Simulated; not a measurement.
# The cluster Cs₃H₂ (doublet): single points with varied inputs

How do the results and run time of the cluster Cs₃H₂ (doublet) respond when the settings are drawn wide?

The runs use an electronic-structure code, Gaussian basis; the settings change from run to run.

1 further run of the same task is left out (set aside as unsound or not needed).

**1. The relaxed structure**

The geometry comes from an earlier relaxation with PBE-D4 in a triple-zeta def2 set; it is a stationary point. Cs takes a core potential in def2 sets; no spin-orbit term is included.

5 atoms, charge 0, spin multiplicity 2.

Atoms are counted from 1 here; the program's logs count them from 0.

Bond lengths: Cs1–Cs2 4.314 Å, Cs1–Cs3 4.645 Å, Cs1–H4 2.721 Å, Cs1–H5 2.893 Å, Cs2–Cs3 5.442 Å, Cs2–H4 2.668 Å, Cs2–H5 2.770 Å, Cs3–H5 2.834 Å. Angles: Cs2–Cs1–Cs3 74.7°, Cs2–Cs1–H4 36.4°, Cs2–Cs1–H5 39.3°, Cs3–Cs1–H4 111.1°, Cs3–Cs1–H5 35.4°, H4–Cs1–H5 75.7°, Cs1–Cs2–Cs3 55.4°, Cs1–Cs2–H4 37.2°, Cs1–Cs2–H5 41.4°, Cs3–Cs2–H4 92.7°, Cs3–Cs2–H5 14.0°, H4–Cs2–H5 78.7°, Cs1–Cs3–Cs2 49.9°, Cs1–Cs3–H5 36.2°, Cs2–Cs3–H5 13.7°, Cs1–H4–Cs2 106.4°, Cs1–H5–Cs2 99.2°, Cs1–H5–Cs3 108.4° and more.

**2. r2SCAN50/def2-mTZVPP**

This run has atoms shaken by 0.03 Å, the search for lower states set to full.

in.yaml

```yaml
crystal:
  periodic: [false, false, false]
  atoms:
    - {symbol: Cs, position_ang: [-0.476545, 0.100052, -2.147892]}
    - {symbol: Cs, position_ang: [-0.170857, -1.832194, 1.688504]}
    - {symbol: Cs, position_ang: [1.071515, 3.367997, 0.737825]}
    - {symbol: H, position_ang: [-0.805765, -2.320178, -0.855532]}
    - {symbol: H, position_ang: [0.276870, 0.631637, 0.586100]}
basis:
  gaussian: {orbitals: def2-mTZVPP}
magnetization: {spin_polarized: true, initial_magnetization: 1}
hamiltonian: {xc: {name: r2SCAN50}}
scf: {lower_state_search: full}
output: {forces: true}
```

The run is started by

```console
$ dft run in.yaml --threads 4 --pin off --events-out ev --progress --plain --max-ram 3916MiB
```

The program printed (excerpt; [...] marks lines left out):

```text
Functional definition: r2SCAN50
  name "r2SCAN50"
  cite "Bursch, Neugebauer, Ehlert & Grimme, J. Chem. Phys. 156, 134105 (2022) doi:10.1063/5.0086040"
  cite "Furness, Kaplan, Ning, Perdew & Sun, J. Phys. Chem. Lett. 11, 8208 (2020) doi:10.1021/acs.jpclett.0c02405"
  cite "Furness, Kaplan, Ning, Perdew & Sun, J. Phys. Chem. Lett. 11, 9248 (2020) doi:10.1021/acs.jpclett.0c03077"
  parent r2scan
[...]
922 factors; integrals over basis functions are off by at most 3.6e-4 eV
[...]
mean field -1674.60367879 eV, -61.5405501085 hartree, gradient 5.9e-5 eV, S^2 0.750679; 10 other end points of the search recorded, 0 dependent functions left out
[...]
reference -1674.60374435 eV, -61.5405525176 hartree; 15, 14 occupied and 82, 83 virtual orbitals, 922 factors
Total energy: -1674.60374435 eV, -61.5405525176 hartree
Atom 0 at    -0.476545     0.100052    -2.147892 Å, force    -0.000240    -0.070475     0.045235 eV/Å
Atom 1 at    -0.170857    -1.832194     1.688504 Å, force     0.004632    -0.059464     0.063989 eV/Å
Atom 2 at     1.071515     3.367997     0.737825 Å, force    -0.001801    -0.008047     0.004169 eV/Å
Atom 3 at    -0.805765    -2.320178    -0.855532 Å, force    -0.018016     0.033584    -0.083944 eV/Å
Atom 4 at     0.276870     0.631637     0.586100 Å, force     0.015426     0.104402    -0.029449 eV/Å
Dipole moment:    -0.102280    -0.739730     0.600099 e Å
```

Run time: 32 s. Hardware: 4 threads of Arm Neoverse V2, shared host.

Largest force 0.110 eV/Å, dipole 4.60 D, ⟨S²⟩ 0.751.

**3. CAM-B3LYP/def2-TZVP**

Set apart from the defaults: D4 dispersion.

in.yaml

```yaml
crystal:
  periodic: [false, false, false]
  atoms:
    - {symbol: Cs, position_ang: [-0.477451, 0.075496, -2.150090]}
    - {symbol: Cs, position_ang: [-0.103120, -1.836247, 1.699097]}
    - {symbol: Cs, position_ang: [1.080539, 3.383236, 0.714408]}
    - {symbol: H, position_ang: [-0.801793, -2.284922, -0.836349]}
    - {symbol: H, position_ang: [0.301835, 0.662427, 0.572943]}
basis:
  gaussian: {orbitals: def2-TZVP}
magnetization: {spin_polarized: true, initial_magnetization: 1}
hamiltonian: {xc: {name: CAM-B3LYP}, dispersion: d4}
scf: {omitted_lower_state_checks: [starts]}
```

Launched as before.

The program printed (excerpt; [...] marks lines left out):

```text
Functional definition: CAM-B3LYP
  name "CAM-B3LYP"
  cite "Yanai, Tew & Handy, Chem. Phys. Lett. 393, 51 (2004) doi:10.1016/j.cplett.2004.06.011"
  cite "Iikura, Tsuneda, Yanai & Hirao, J. Chem. Phys. 115, 3540 (2001) doi:10.1063/1.1383587"
  cite "Becke, Phys. Rev. A 38, 3098 (1988) doi:10.1103/PhysRevA.38.3098"
  cite "Lee, Yang & Parr, Phys. Rev. B 37, 785 (1988) doi:10.1103/PhysRevB.37.785"
  cite "Vosko, Wilk & Nusair, Can. J. Phys. 58, 1200 (1980) doi:10.1139/p80-159"
[...]
  # Exact exchange under (alpha + beta erf(omega r))/r, Becke's under what is left of 1/r.
[...]
1042 factors; their error is unknown
477 factors; integrals over basis functions are off by at most 8.4e-5 eV
[...]
mean field -1674.29591730 eV, -61.5292400824 hartree, gradient 3.5e-5 eV, S^2 0.750488; 0 other end points of the search recorded, 0 dependent functions left out
reference -1674.29603987 eV, -61.5292445866 hartree; 15, 14 occupied and 84, 85 virtual orbitals, 1042 factors
Total energy: -1674.57926584 eV, -61.5396529491 hartree
Checks for a lower state left out: starts
```

Run time: 4 s. Hardware: 4 threads of Arm Neoverse V2, shared host.

⟨S²⟩ 0.750.

**4. PBEsol/def2-mTZVP**

This run has D3(BJ) dispersion.

in.yaml: that of step 3 with these lines changed.

```diff
@@ -9,5 +9,6 @@
 basis:
-  gaussian: {orbitals: def2-TZVP}
+  gaussian: {orbitals: def2-mTZVP}
 magnetization: {spin_polarized: true, initial_magnetization: 1}
-hamiltonian: {xc: {name: CAM-B3LYP}, dispersion: d4}
+hamiltonian: {xc: {name: PBEsol}, dispersion: d3bj}
 scf: {omitted_lower_state_checks: [starts]}
+output: {forces: true}
```

The command is unchanged.

The program printed (excerpt; [...] marks lines left out):

```text
Functional definition: PBEsol
  name "PBEsol"
  cite "Perdew et al., Phys. Rev. Lett. 100, 136406 (2008) doi:10.1103/PhysRevLett.100.136406"
  cite "Perdew, Burke & Ernzerhof, Phys. Rev. Lett. 77, 3865 (1996) doi:10.1103/PhysRevLett.77.3865"
  parent pbesol
[...]
1042 factors; their error is unknown
[...]
mean field -1672.32448148 eV, -61.4567911520 hartree, gradient 1.8e-5 eV, S^2 0.750259; 0 other end points of the search recorded, 0 dependent functions left out
[...]
reference -1672.32455137 eV, -61.4567937205 hartree; 15, 14 occupied and 78, 79 virtual orbitals, 1042 factors
Total energy: -1672.37557381 eV, -61.4586687606 hartree
Atom 0 at    -0.477451     0.075496    -2.150090 Å, force     0.008384     0.007030     0.027688 eV/Å
Atom 1 at    -0.103120    -1.836247     1.699097 Å, force     0.003325     0.017486    -0.005297 eV/Å
Atom 2 at     1.080539     3.383236     0.714408 Å, force    -0.009974    -0.026002    -0.010803 eV/Å
Atom 3 at    -0.801793    -2.284922    -0.836349 Å, force    -0.005883    -0.008860    -0.014171 eV/Å
Atom 4 at     0.301835     0.662427     0.572943 Å, force     0.004148     0.010347     0.002584 eV/Å
Dipole moment:    -0.049955    -0.647152     0.568363 e Å
Checks for a lower state left out: starts
```

Run time: 3.2 s. Hardware: 4 threads of Arm Neoverse V2, shared host.

Largest force 0.030 eV/Å, dipole 4.14 D, ⟨S²⟩ 0.750.

**5. CCSD/def2-TZVPD**

Set apart from the defaults: correlated electrons set to outside_noble_gas.

in.yaml: that of step 4 with these lines changed.

```diff
@@ -9,6 +9,6 @@
 basis:
-  gaussian: {orbitals: def2-mTZVP}
+  gaussian: {orbitals: def2-TZVPD}
 magnetization: {spin_polarized: true, initial_magnetization: 1}
-hamiltonian: {xc: {name: PBEsol}, dispersion: d3bj}
+hamiltonian: {xc: {name: HF}}
+correlation: {method: ccsd, electrons: outside_noble_gas}
 scf: {omitted_lower_state_checks: [starts]}
-output: {forces: true}
```

Launched as before.

The program printed (excerpt; [...] marks lines left out):

```text
Functional definition: HF
  name "HF"
  cite "Fock, Z. Phys. 61, 126 (1930) doi:10.1007/BF01340294"
  parent pbe
[...]
1034 factors; integrals over basis functions are off by at most 3.0e-4 eV
[...]
mean field -1651.49101601 eV, -60.6911754177 hartree, gradient 6.9e-6 eV, S^2 0.750633; 1 other end points of the search recorded, 0 dependent functions left out
determinant -1651.49101601 eV, -60.6911754177 hartree, with singles and doubles -1653.23501525 eV, -60.7552662075 hartree
determinant -1650.82163330 eV, -60.6665760565 hartree, with singles and doubles -1652.58249482 eV, -60.7312865238 hartree
12 core orbitals not correlated: weight in the atoms' cores, before any rotation towards them, 0.994 or more for the frozen orbitals, at most 0.008 for the correlated occupied ones
reference -1651.49101601 eV, -60.6911754177 hartree; 3, 2 occupied and 99, 100 virtual orbitals, 1034 factors
second order -1.27275817 eV of doubles, -0.00000000 eV of singles
cycle   1  -1.69518406 eV  change   -1.0e-1 eV  update   2.2e-2
[...]
cycle  13  -1.70276711 eV  change    3.3e-7 eV  update   5.8e-6
Total energy: -1653.19378312 eV, -60.7537509548 hartree
Checks for a lower state left out: starts
```

Run time: 3.8 s. Hardware: 4 threads of Arm Neoverse V2, shared host; peak memory 0.8 GiB.

⟨S²⟩ 0.751, T1 0.014.

**6. The runs in one table**

| level | charge | multiplicity | geometry | functions | energy (eV) | time |
| --- | --- | --- | --- | --- | --- | --- |
| r2SCAN50/def2-mTZVPP | 0 | 2 | shaken | 97 | -1674.604 | 32 s |
| CAM-B3LYP/def2-TZVP | 0 | 2 | relaxed | 99 | -1674.579 | 4 s |
| PBEsol/def2-mTZVP | 0 | 2 | relaxed | 93 | -1672.376 | 3.2 s |
| CCSD/def2-TZVPD | 0 | 2 | relaxed | 114 | -1653.194 | 3.8 s |

**7. What came out**

```
                                         quantity                       value
                                             runs                           4
                                         quickest    PBEsol/def2-mTZVP, 3.2 s
                                          slowest  r2SCAN50/def2-mTZVPP, 32 s
spread of total energies, same state and geometry                     21.4 eV
```

What this shows: Run time spans a factor of 10, from PBEsol/def2-mTZVP to r2SCAN50/def2-mTZVPP. The jobs differ in tasks and options as well as level. Total energies at one charge and spin differ by 21 eV between levels, so only differences within one level mean anything. At the PBE-D4/def2-TZVP geometry and in the same state, runs without warnings or point charges leave forces up to 0.03 eV/Å (PBEsol/def2-mTZVP), against 0.1 eV/Å where the atoms were moved.
